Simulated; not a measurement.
# KNb2W2: from a guess to a relaxed structure

Where does this trial cell of KNb2W2 go when cell and atoms are let free?

Program: an electronic-structure code. Level of theory: DFT PBE, scalar-relativistic, plane waves, PAW. These are calculated values, not measurements.

## Step 1: Starting point

The structure is tetragonal, space group P4/mmm (No. 123). The conventional cell has a = 4.228 Å, b = 4.228 Å, c = 5.590 Å, α = 90.00°, β = 90.00°, γ = 90.00°. K (site symmetry 4/mmm) has 8 Nb at 3.36 Å and 8 W at 3.50 Å as nearest neighbours. Nb (site symmetry 4mm) has 4 W at 2.46 Å and 1 Nb at 2.51 Å as nearest neighbours. Around W (site symmetry mmm) lie 4 Nb at 2.46 Å.

As a file:

```
K Nb W
1.0
     4.22842    0.00000    0.00000
     0.00000    4.22842    0.00000
     0.00000    0.00000    5.59017
K Nb W
1 2 2
Cartesian
  0.0000 0.0000 0.0000
  2.1142 2.1142 4.0512
  2.1142 2.1142 1.5389
  2.1142 0.0000 2.7951
  0.0000 2.1142 2.7951
```

Recipe of the guess: species swapped into a database cell of BaAs2Pd2 (P4/mmm, No. 123), with K on the Ba sites, Nb on the As sites and W on the Pd sites. The dimensions are guesses.

## Step 2: A first look at the guess

Contents of input.yaml:

```yaml
crystal:
  lattice:
    - [4.22841557, 0.0, 0.0]
    - [0.0, 4.22841557, 0.0]
    - [0.0, 0.0, 5.59017346]
  atoms:
    - { symbol: K, position: [0.0, 0.0, 0.0] }
    - { symbol: Nb, position: [0.5, 0.5, 0.72470683] }
    - { symbol: Nb, position: [0.5, 0.5, 0.27529317] }
    - { symbol: W, position: [0.5, 0.0, 0.5] }
    - { symbol: W, position: [0.0, 0.5, 0.5] }
basis:
  ecutwfc: 420
kpoints:
  mp_grid: { grid: [4, 4, 4] }
hamiltonian:
  xc: pbe
scf:
  occupations: { method: gaussian, width: 0.1 }
  lower_state_search: "off"
output:
  forces: true
  stress: true
  eigenvalues: true
```

Started as:

```bash
$ dft run input.yaml --threads 1 --pin off --max-ram 2560MiB --backend cpu --events-out ev --progress --plain --runs-dir out
```

What it wrote, shortened:

```text
[...]
SCF converged after 7 iterations
Free energy (F): -31403.771896 eV
[...]
E sigma→0 (E₀):  -31403.757915 eV
Entropy (-TS):   -0.027962 eV (-5.592 meV/atom)
Fermi energy:    15.185180 eV
[...]
--- Forces (eV/Å), atoms counted from 1 ---
  atom   1  K     -0.00000000    -0.00000000    -0.00000000
  atom   2  Nb    -0.00000000     0.00000000     6.88783581
  atom   3  Nb     0.00000000     0.00000000    -6.88783581
  atom   4  W      0.00000000    -0.00000000    -0.00000000
  atom   5  W      0.00000000    -0.00000000     0.00000000
[...]
--- Stress (GPa, compression-positive) ---
       22.918238      -0.000000      -0.000000
       -0.000000      22.918238      -0.000000
       -0.000000      -0.000000      42.490842
  P = ⅓ Tr σ = 29.4424 GPa (294.424 kbar)
--- Band table (eV; the first three rows and the last of 18) ---
[...]
```

It took 3 s on 1 thread of Intel Xeon 6975P-C (Granite Rapids), shared host; peak memory 0.45 GiB.

From the probe: pressure 29.4 GPa, largest force 6.89 eV/Å, gap on this mesh none (metal). A cheap, loose relaxation comes first.

## Step 3: Rough relaxation on the coarse mesh

Edit input.yaml of step 2 so:

```diff
@@ -24 +24,6 @@
   eigenvalues: true
+relax:
+  adjacent_minimum: "off"
+  f_tol: 0.04
+  max_steps: 70
+  cell: { stress_tol: 0.4 }
```

Started as:

```bash
$ dft run input.yaml --threads 1 --pin off --max-ram 2560MiB --backend cpu --events-out ev --progress --plain --runs-dir out
```

What it wrote:

```text
Warning: RAYON_NUM_THREADS=1 ignored (pool sized by the plan → 1); use --threads N
Engine: dft, x86_64-unknown-linux-gnu
Pseudopotentials: kind: paw
Pseudopotential: K, paw, valence charge 9, recommended cutoff 420 eV (normal), K.paw
Pseudopotential: Nb, paw, valence charge 13, recommended cutoff 420 eV (normal), Nb.paw
Pseudopotential: W, paw, valence charge 14, recommended cutoff 420 eV (normal), W.paw
Functional definition: PBE
  parameter kappa = 0.804
  parameter beta = 0.06672455060314922
  exchange = pbe_x(kappa = kappa, mu = beta*pi^2/3)
  correlation = pbe_c(beta = beta)
Crystal: 5 atoms, lattice volume = 99.949 Å³
Basis set: ecut = 420 eV, 1927 PW (Γ), exchange–correlation on 60×60×80 points (8 copies of the dense FFT grid, shifted against one another)
Bands: 38, of which v1, the nominal top of the filled ones, is band 32 counted from 1 (31 counted from 0)
Symmetry: 16 space group operations
Space group: P4/mmm (ITA 123), of the structure as read, at distance tolerance 4.6e-5 Å
k-points: 18 of 64
Non-local potential: K, projectors of the file, l = 0: 3, l = 1: 2, l = 2: 2
Non-local potential: Nb, projectors of the file, l = 0: 3, l = 1: 2, l = 2: 2, l = 3: 1
Non-local potential: W, projectors of the file, l = 0: 3, l = 1: 2, l = 2: 2, l = 3: 1
PAW form: soft (Blöchl's): semilocal exchange-correlation on the pseudo side does not see the compensation charge
PAW one-centre angular grid: K, 110 points (default); XC on 64 Gauss nodes
PAW one-centre angular grid: Nb, 590 points (default); XC on 64 Gauss nodes
PAW one-centre angular grid: W, 590 points (default); XC on 64 Gauss nodes
Initial density: superposition of atomic densities (neutral atoms: chi_scale 0, normalization atom), corrected by the library's trained network
Initial wavefunctions: pseudopotential atomic-orbital guess
Functional: x = pbe(κ = 0.804, μ = 0.2195149727645171), c = pbe(β = 0.06672455060314922)
SCF iter   1: F=—  HF=-31403.809063 eV  |F-HF|=—  |Δ(HF+E_count)|=         —  Δρ=1.24e-2  dr2=1.26e-1  ethr=1.77e-3  ⟨swp⟩=5.4  Hψ=2725  notcnv=0
preconditioner: auto → Kerker (q_TF=auto, 2.526 Å⁻¹)  [metal: Δε(μ)=0.017 eV  Ē_g=6.291 eV  σ=0.100 eV  W_gap=0.10  n_scr=28 (ndim 8)  ℏωp=20.0 eV  f_vac=0.000  D(μ)=5.07/eV (n_scr^D=40)]
SCF iter   2: F=—  HF=-31403.780201 eV  |F-HF|=—  |Δ(HF+E_count)|=   2.89e-2  Δρ=6.24e-3  dr2=3.32e-2  ethr=1.99e-4  ⟨swp⟩=1.4  Hψ=838  notcnv=0  defer=1
SCF iter   3: F=—  HF=-31403.772084 eV  |F-HF|=—  |Δ(HF+E_count)|=   8.12e-3  Δρ=1.01e-3  dr2=1.37e-3  ethr=5.26e-5  ⟨swp⟩=2.0  Hψ=1044  notcnv=0  defer=1
SCF iter   4: F=—  HF=-31403.771937 eV  |F-HF|=—  |Δ(HF+E_count)|=   1.47e-4  Δρ=3.06e-4  dr2=2.38e-4  ethr=2.17e-6  ⟨swp⟩=2.0  Hψ=854  notcnv=0  defer=1
SCF iter   5: F=—  HF=-31403.771916 eV  |F-HF|=—  |Δ(HF+E_count)|=   2.16e-5  Δρ=1.05e-4  dr2=1.25e-5  ethr=3.79e-7  ⟨swp⟩=2.0  Hψ=804  notcnv=0  defer=1
SCF iter   6: F=—  HF=-31403.771896 eV  |F-HF|=—  |Δ(HF+E_count)|=   1.94e-5  Δρ=2.30e-5  dr2=7.21e-7  ethr=1.99e-8  ⟨swp⟩=2.1  Hψ=848  notcnv=0  defer=3
SCF iter   7: F=-31403.771896 eV  HF=-31403.771896 eV  |F-HF|=5.76e-9  |Δ(HF+E_count)|=   3.63e-8  Δρ=6.34e-6  dr2=5.07e-8  ethr=1.59e-10  ⟨swp⟩=8.8  Hψ=2758  notcnv=0
SCF 1 converged in 7 iterations: F = -31403.771896 eV  dr2 = 5.07e-8
relax step   1: F+E_penalty+E_count = -31403.77189628 eV  Δ(F+E_penalty+E_count) = +0.000e0 eV  max|allowed force component| = 6.888e0 eV/Å  Δτ_max = 0.0000 Å  P = +29.442 GPa  Ω = 99.949 Å³  (7 SCF iters, dr2 threshold 1.00e-7 eV, accepted)
Crystal: 5 atoms, lattice volume = 109.769 Å³
Basis set: ecut = 420 eV, 2147 PW (Γ), exchange–correlation on 60×60×80 points (8 copies of the dense FFT grid, shifted against one another)
Initial density: handed on by an earlier stage of this run
Initial wavefunctions: those handed on with the density
SCF iter   1: F=—  HF=-31406.231538 eV  |F-HF|=—  |Δ(HF+E_count)|=         —  Δρ=3.05e-2  dr2=3.74e0  ethr=3.10e-3  ⟨swp⟩=7.5  Hψ=2476  notcnv=0
preconditioner: auto → Kerker (q_TF=auto, 2.487 Å⁻¹)  [metal: Δε(μ)=0.025 eV  Ē_g=5.821 eV  σ=0.100 eV  W_gap=0.14  n_scr=28 (ndim 8)  ℏωp=19.1 eV  f_vac=0.000  D(μ)=4.44/eV (n_scr^D=36)]
SCF iter   2: F=—  HF=-31405.912315 eV  |F-HF|=—  |Δ(HF+E_count)|=   3.19e-1  Δρ=1.49e-2  dr2=8.62e-1  ethr=3.10e-3  ⟨swp⟩=1.6  Hψ=852  notcnv=0  defer=8
SCF iter   3: F=—  HF=-31405.803243 eV  |F-HF|=—  |Δ(HF+E_count)|=   1.09e-1  Δρ=2.25e-3  dr2=1.55e-2  ethr=1.37e-3  ⟨swp⟩=2.1  Hψ=909  notcnv=0  defer=18
SCF iter   4: F=—  HF=-31405.801115 eV  |F-HF|=—  |Δ(HF+E_count)|=   2.13e-3  Δρ=7.18e-4  dr2=2.10e-3  ethr=2.46e-5  ⟨swp⟩=2.0  Hψ=903  notcnv=0  defer=18
SCF iter   5: F=—  HF=-31405.800569 eV  |F-HF|=—  |Δ(HF+E_count)|=   5.46e-4  Δρ=2.81e-4  dr2=1.98e-4  ethr=3.33e-6  ⟨swp⟩=2.0  Hψ=830  notcnv=0  defer=18
SCF iter   6: F=—  HF=-31405.800490 eV  |F-HF|=—  |Δ(HF+E_count)|=   7.90e-5  Δρ=7.08e-5  dr2=6.96e-6  ethr=3.14e-7  ⟨swp⟩=2.0  Hψ=938  notcnv=0  defer=18
SCF iter   7: F=—  HF=-31405.800490 eV  |F-HF|=—  |Δ(HF+E_count)|=   3.17e-7  Δρ=1.95e-5  dr2=5.20e-7  ethr=7.94e-10  ⟨swp⟩=9.7  Hψ=3030  notcnv=0
SCF iter   8: F=-31405.800490 eV  HF=-31405.800490 eV  |F-HF|=1.40e-9  |Δ(HF+E_count)|=   3.27e-8  Δρ=4.70e-6  dr2=3.02e-8  ethr=7.94e-10  ⟨swp⟩=4.0  Hψ=2048  notcnv=0
the search or the solves at the SCF's close seem to have found levels that the self-consistency loop had missed (the run counts 1). By its estimate they hold under 1e-12 electrons; where the run keeps them, the occupations were computed again with them
SCF 2 converged in 8 iterations: F = -31405.800490 eV  dr2 = 3.02e-8
relax step   2: F+E_penalty+E_count = -31405.80049007 eV  Δ(F+E_penalty+E_count) = -2.029e0 eV  max|allowed force component| = 1.737e-1 eV/Å  Δτ_max = 0.1577 Å  P = +3.402 GPa  Ω = 109.769 Å³  energy of the carried Pulay correction = -2.361e-3 eV  (8 SCF iters, dr2 threshold 5.00e-7 eV, accepted)
Crystal: 5 atoms, lattice volume = 112.802 Å³
Basis set: ecut = 420 eV, 2197 PW (Γ), exchange–correlation on 60×60×80 points (8 copies of the dense FFT grid, shifted against one another)
iter 1 solved again at ethr=1.21e-4 eV; its pass at ethr=3.10e-3 eV (dr2=7.61e-2 eV) is discarded
SCF iter   1: F=—  HF=-31406.098352 eV  |F-HF|=—  |Δ(HF+E_count)|=         —  Δρ=5.77e-3  dr2=7.79e-2  ethr=1.21e-4  ⟨swp⟩=1.3  Hψ=3385  notcnv=0
preconditioner: auto → Resta (q_TF=auto, 2.476 Å⁻¹)  ε∞=11.5  [insulator: Δε(μ)=0.141 eV  Ē_g=5.813 eV  σ=0.100 eV  W_gap=0.58  n_scr=28 (ndim 8)  ℏωp=18.8 eV  f_vac=0.000  D(μ)=2.53/eV (n_scr^D=14)  ε∞_Penn≈11.5]
SCF iter   2: F=—  HF=-31406.092031 eV  |F-HF|=—  |Δ(HF+E_count)|=   6.32e-3  Δρ=2.59e-3  dr2=9.73e-3  ethr=1.21e-4  ⟨swp⟩=1.8  Hψ=716  notcnv=0
SCF iter   3: F=—  HF=-31406.091427 eV  |F-HF|=—  |Δ(HF+E_count)|=   6.04e-4  Δρ=6.18e-4  dr2=3.32e-4  ethr=1.54e-5  ⟨swp⟩=2.0  Hψ=824  notcnv=0
SCF iter   4: F=—  HF=-31406.091490 eV  |F-HF|=—  |Δ(HF+E_count)|=   6.30e-5  Δρ=8.18e-5  dr2=8.25e-6  ethr=5.28e-7  ⟨swp⟩=2.0  Hψ=892  notcnv=0
SCF iter   5: F=—  HF=-31406.091491 eV  |F-HF|=—  |Δ(HF+E_count)|=   1.28e-6  Δρ=1.88e-5  dr2=1.20e-6  ethr=1.31e-8  ⟨swp⟩=2.0  Hψ=857  notcnv=0
SCF iter   6: F=-31406.091491 eV  HF=-31406.091491 eV  |F-HF|=1.76e-8  |Δ(HF+E_count)|=   1.11e-7  Δρ=5.95e-6  dr2=5.99e-8  ethr=7.94e-10  ⟨swp⟩=5.6  Hψ=2556  notcnv=0
SCF 3 converged in 6 iterations: F = -31406.091491 eV  dr2 = 5.99e-8
relax step   3: F+E_penalty+E_count = -31406.09149109 eV  Δ(F+E_penalty+E_count) = -2.910e-1 eV  max|allowed force component| = 1.714e-1 eV/Å  Δτ_max = 0.0330 Å  P = +1.375 GPa  Ω = 112.802 Å³  energy of the carried Pulay correction = -3.046e-3 eV  (6 SCF iters, dr2 threshold 5.00e-7 eV, accepted)
[... 12 lines left out ...]
relax step   4: F+E_penalty+E_count = -31406.23154720 eV  Δ(F+E_penalty+E_count) = -1.401e-1 eV  max|allowed force component| = 5.867e-2 eV/Å  Δτ_max = 0.0338 Å  P = +0.871 GPa  Ω = 114.913 Å³  energy of the carried Pulay correction = -3.512e-3 eV  (6 SCF iters, dr2 threshold 5.00e-7 eV, accepted)
[... 11 lines left out ...]
relax step   5: F+E_penalty+E_count = -31406.26519867 eV  Δ(F+E_penalty+E_count) = -3.365e-2 eV  max|allowed force component| = 9.168e-2 eV/Å  Δτ_max = 0.0386 Å  P = -0.461 GPa  Ω = 118.466 Å³  energy of the carried Pulay correction = -4.275e-3 eV  (6 SCF iters, dr2 threshold 5.00e-7 eV, accepted)
[... 10 lines left out ...]
relax step   6: F+E_penalty+E_count = -31406.26561295 eV  Δ(F+E_penalty+E_count) = -4.143e-4 eV  max|allowed force component| = 1.133e-1 eV/Å  Δτ_max = 0.0063 Å  P = +0.352 GPa  Ω = 117.953 Å³  energy of the carried Pulay correction = -4.167e-3 eV  (6 SCF iters, dr2 threshold 5.00e-7 eV, accepted)
[... 11 lines left out ...]
relax step   7: F+E_penalty+E_count = -31406.26649575 eV  Δ(F+E_penalty+E_count) = -8.828e-4 eV  max|allowed force component| = 1.408e-3 eV/Å  Δτ_max = 0.0059 Å  P = +0.004 GPa  Ω = 117.986 Å³  energy of the carried Pulay correction = -4.174e-3 eV  (6 SCF iters, dr2 threshold 5.00e-7 eV, accepted)
[... 12 lines left out ...]
relax step   8: F+E_penalty+E_count = -31406.28772245 eV  Δ(F+E_penalty+E_count) = -2.123e-2 eV  max|allowed force component| = 9.949e-3 eV/Å  Δτ_max = 0.0000 Å  P = +0.285 GPa  Ω = 117.986 Å³  stress off target by 7.64e-1 GPa  SCF on the basis re-selected at this cell (its energy is not comparable with the rows above)  (6 SCF iters)
[... 14 lines left out ...]
relax step   9: F+E_penalty+E_count = -31406.29213118 eV  Δ(F+E_penalty+E_count) = -4.409e-3 eV  max|allowed force component| = 1.888e-3 eV/Å  Δτ_max = 0.0122 Å  P = +0.111 GPa  Ω = 118.991 Å³  energy of the carried Pulay correction = -1.745e-4 eV  (6 SCF iters, dr2 threshold 5.00e-7 eV, accepted)
Basis set: ecut = 420 eV, 2291 PW (Γ), exchange–correlation on 60×60×96 points (8 copies of the dense FFT grid, shifted against one another)
iter 1 solved again at ethr=3.03e-8 eV; its pass at ethr=3.10e-3 eV (dr2=1.91e-5 eV) is discarded
SCF iter   1: F=—  HF=-31406.292300 eV  |F-HF|=—  |Δ(HF+E_count)|=         —  Δρ=3.37e-5  dr2=9.60e-8  ethr=3.03e-8  ⟨swp⟩=3.2  Hψ=4728  notcnv=0
preconditioner: auto → Kerker (q_TF=auto, 2.454 Å⁻¹)  [metal: Δε(μ)=0.070 eV  Ē_g=5.882 eV  σ=0.100 eV  W_gap=0.35  n_scr=36 (ndim 8)  ℏωp=18.3 eV  f_vac=0.000  D(μ)=5.60/eV (n_scr^D=46)]
SCF iter   2: F=—  HF=-31406.292291 eV  |F-HF|=—  |Δ(HF+E_count)|=   9.67e-6  Δρ=1.73e-5  dr2=3.17e-8  ethr=1.52e-10  ⟨swp⟩=2.0  Hψ=1113  notcnv=0
iter 3 did not close the SCF: its close was put off for the readings that it lacked (scf_convergence_deferred on its scf_iter line)
SCF iter   3: F=-31406.292293 eV  HF=-31406.292293 eV  |F-HF|=9.06e-10  |Δ(HF+E_count)|=   1.98e-6  Δρ=9.41e-7  dr2=2.38e-9  ethr=5.03e-11  ⟨swp⟩=2.6  Hψ=1239  notcnv=0
iter 4 did not close the SCF: its close was put off for the readings that it lacked (scf_convergence_deferred on its scf_iter line)
SCF iter   4: F=-31406.292293 eV  HF=-31406.292293 eV  |F-HF|=1.02e-10  |Δ(HF+E_count)|=  1.53e-10  Δρ=3.76e-7  dr2=3.95e-10  ethr=3.78e-12  ⟨swp⟩=2.1  Hψ=815  notcnv=0
iter 5 did not close the SCF: its close was put off for the readings that it lacked (scf_convergence_deferred on its scf_iter line)
SCF iter   5: F=-31406.292293 eV  HF=-31406.292293 eV  |F-HF|=1.09e-11  |Δ(HF+E_count)|=  3.64e-11  Δρ=7.77e-8  dr2=1.25e-11  ethr=1.00e-12  ⟨swp⟩=2.0  Hψ=932  notcnv=0
SCF iter   6: F=-31406.292293 eV  HF=-31406.292293 eV  |F-HF|=7.28e-12  |Δ(HF+E_count)|=    0.00e0  Δρ=1.87e-8  dr2=4.70e-13  ethr=1.00e-12  ⟨swp⟩=1.6  Hψ=1490  notcnv=0
SCF 10 converged in 6 iterations: F = -31406.292293 eV  dr2 = 4.70e-13
relax step  10: F+E_penalty+E_count = -31406.29229258 eV  Δ(F+E_penalty+E_count) = -1.614e-4 eV  max|allowed force component| = 1.904e-3 eV/Å  Δτ_max = 0.0000 Å  P = +0.110 GPa  Ω = 118.991 Å³  stress off target by 3.18e-1 GPa  SCF on the basis re-selected at this cell (its energy is not comparable with the rows above)  (6 SCF iters)
basis re-selected at this cell: Δ(F+E_penalty+E_count) = -1.614e-4 eV, ΔP = -0.000 GPa vs the last step (what re-selecting the basis moved, of the pressure what is left beyond the Pulay correction that the steps carried, after the strain that the cell walked since its last selection, with what the two solves' SCF thresholds leave and, on support functions, any second-order correction that the steps lacked; it is no measure of the basis error at this ecutwfc). The dense FFT grid was sized anew with the basis: this SCF ran on 30×30×48 points, the steps before it on 30×30×45, so part of this shift can come from that change (see relax.cell in the input reference). This SCF's stress stands 3.18e-1 GPa from its target on what of the cell is left free (relax.cell.stress_tol is 4.00e-1 GPa) and its largest allowed force component is 1.90e-3 eV/Å (relax.f_tol is 4.00e-2 eV/Å): within both
SCF converged after 6 iterations
Free energy (F): -31406.292293 eV
Harris-Foulkes:  -31406.292293 eV  (|F-HF|=7.28e-12)
Internal energy: -31406.264280 eV  (E = F + TS)
E sigma→0 (E₀):  -31406.278286 eV
Entropy (-TS):   -0.028013 eV (-5.603 meV/atom)
Fermi energy:    12.360008 eV
--- Per-component energies (eV) ---
  E_band       = -748.498411
  E_kinetic    = 1939.946314
  E_local      = -5443.938841  (includes V_loc(G=0)·N_el)
  E_nonlocal   = 262.923435
  E_hartree    = 2025.125747
  E_xc         = -1014.623168
  E_vxc        = -1061.211529  (∫ρ·V_xc dr)
  E_paw        = -24055.650511  (= ΣΔE_a)
  E_vpaw       = -496.469181  (= ΣTr[D̂ρ^β])
  E_aug_tail   = -0.000109  (compensation charges beyond the density's cutoff)
  E_ewald      = -5120.047146
  E_smearing   = -0.028013  (= −TS)
  E_closure    = -0.000000  (closes the sum)
  Σ components = -31406.292293   (vs F -31406.292293, Δ=0.00e0)
--- Forces (eV/Å), atoms counted from 1 ---
  atom   1  K      0.00000000     0.00000000     0.00000000
  atom   2  Nb    -0.00000000     0.00000000    -0.00190371
  atom   3  Nb     0.00000000    -0.00000000     0.00190371
  atom   4  W      0.00000000     0.00000000     0.00000000
  atom   5  W     -0.00000000     0.00000000     0.00000000
  max |Σ_I F_I| component: 4.34e-19 eV/Å
--- Stress (GPa, compression-positive) ---
        0.006511       0.000000      -0.000000
        0.000000       0.006511      -0.000000
       -0.000000      -0.000000       0.318092
  P = ⅓ Tr σ = 0.1104 GPa (1.104 kbar)
--- Band table (eV; the first three rows and the last of 18) ---
  k-point 0: bands = ["-61.1220", "-61.0789", "-42.2841", "-42.2656", "-25.6443", "-25.6443", "-25.3938", "-25.3048", "-25.2263", "-25.2263", "-18.6316", "-18.4110", "-18.4110", "-18.3363", "-18.3363", "-18.2931", "-17.8265", "-1.3873", "-1.3873", "-1.3460", "6.1050", "8.1021", "8.8099", "9.5464", "9.7835", "10.1466", "10.1466", "10.7966", "11.8627", "11.9594", "11.9594", "12.0463", "13.2323", "13.2608", "13.2608", "14.7471", "14.7846", "16.2362"]
  k-point 1: bands = ["-61.1220", "-61.0789", "-42.2828", "-42.2669", "-25.6443", "-25.6443", "-25.3938", "-25.3048", "-25.2263", "-25.2263", "-18.6082", "-18.4133", "-18.4133", "-18.3341", "-18.3341", "-18.3193", "-17.8247", "-1.3874", "-1.3874", "-1.3506", "6.2464", "8.1962", "8.8148", "9.6313", "9.6396", "10.1045", "10.1045", "10.4261", "11.8214", "11.9061", "12.1236", "12.1236", "13.1444", "13.2530", "13.2530", "14.8012", "14.8740", "15.8304"]
  k-point 2: bands = ["-61.1220", "-61.0789", "-42.2813", "-42.2684", "-25.6443", "-25.6443", "-25.3939", "-25.3048", "-25.2263", "-25.2263", "-18.5799", "-18.4155", "-18.4155", "-18.3504", "-18.3319", "-18.3319", "-17.8229", "-1.3875", "-1.3875", "-1.3552", "6.4092", "8.3043", "8.8198", "9.3752", "9.7301", "10.0662", "10.0662", "10.2540", "11.5966", "11.8328", "12.3120", "12.3120", "13.0667", "13.2232", "13.2232", "14.8131", "14.9921", "15.5153"]
  k-point 17: bands = ["-61.1001", "-61.1001", "-42.2886", "-42.2653", "-25.7480", "-25.5887", "-25.3805", "-25.3805", "-25.2290", "-25.1458", "-18.4425", "-18.4425", "-18.4263", "-18.3897", "-18.3461", "-18.3461", "-17.8178", "-1.5125", "-1.5125", "-1.3128", "8.0106", "8.0106", "9.0597", "9.8863", "10.7664", "10.9082", "11.2870", "11.4053", "11.4053", "12.0541", "12.2321", "12.2321", "12.3547", "12.3547", "13.5454", "14.0616", "14.7215", "14.9393"]
--- Relaxed structure (8 steps of the walk, 8 accepted, 2 SCFs on fresh bases) ---
  F+E_penalty+E_count = -31406.29229258 eV   max|allowed force component| = 1.904e-3 eV/Å   (the final SCF, on the basis selected at the relaxed cell)
  cell:  # Å, volume = 118.9912 Å³
    - [4.20335397389726, -1.2941560195500506e-33, -1.6828088367814607e-33]
    - [-2.41283325678823e-34, 4.20335397389726, 2.5773446152056096e-34]
    - [-3.8487323338867025e-33, 3.4073764100713285e-34, 6.734772880775838]
  atoms:
    - { symbol: K, position: [7.400014798183154e-34, -4.270061191887613e-36, 4.306507566733081e-37] }
    - { symbol: Nb, position: [0.5, 0.5, 0.7318117334036442] }
    - { symbol: Nb, position: [0.5, 0.5, 0.26818826659635536] }
    - { symbol: W, position: [0.5, -3.7540954645345256e-35, 0.5] }
    - { symbol: W, position: [3.6352441806689114e-34, 0.5, 0.5] }
```

Run time: 37 s. Hardware: 1 thread of Intel Xeon 6975P-C (Granite Rapids), shared host; peak memory 0.49 GiB.

Relaxation path:

| step | energy from step 1 (eV/cell) | largest force component (eV/Å) | pressure (GPa) | volume (Å³) |
| --- | --- | --- | --- | --- |
| 1 | 0.0000 | 6.8878 | 29.44 | 99.95 |
| 2 | -2.0286 | 0.1737 | 3.40 | 109.77 |
| 3 | -2.3196 | 0.1714 | 1.37 | 112.80 |
| 4 | -2.4597 | 0.0587 | 0.87 | 114.91 |
| 5 | -2.4933 | 0.0917 | -0.46 | 118.47 |
| 6 | -2.4937 | 0.1133 | 0.35 | 117.95 |
| 7 | -2.4946 | 0.0014 | 0.00 | 117.99 |
| 8 | -2.5158 | 0.0099 | 0.29 | 117.99 |
| 9 | -2.5202 | 0.0019 | 0.11 | 118.99 |
| 10 | -2.5204 | 0.0019 | 0.11 | 118.99 |

Step 1 is the start. Steps 8, 10 each repeat the geometry before them on a plane-wave basis chosen anew, so the energy can jump there without any move.

|  | before | after | change |
| --- | --- | --- | --- |
| a (Å) | 4.228 | 4.203 | -0.6 % |
| b (Å) | 4.228 | 4.203 | -0.6 % |
| c (Å) | 5.590 | 6.735 | +20.5 % |
| volume (Å³/atom) | 19.99 | 23.80 | +19.1 % |
| shortest distance (Å) | 2.459 | 2.618 | +6.5 % |
| space group (0.01 Å) | P4/mmm | P4/mmm | same |

The run keeps the 16 symmetry operations of the start, so it could not have lowered the symmetry.

(Part 1 of 4 ends here.)
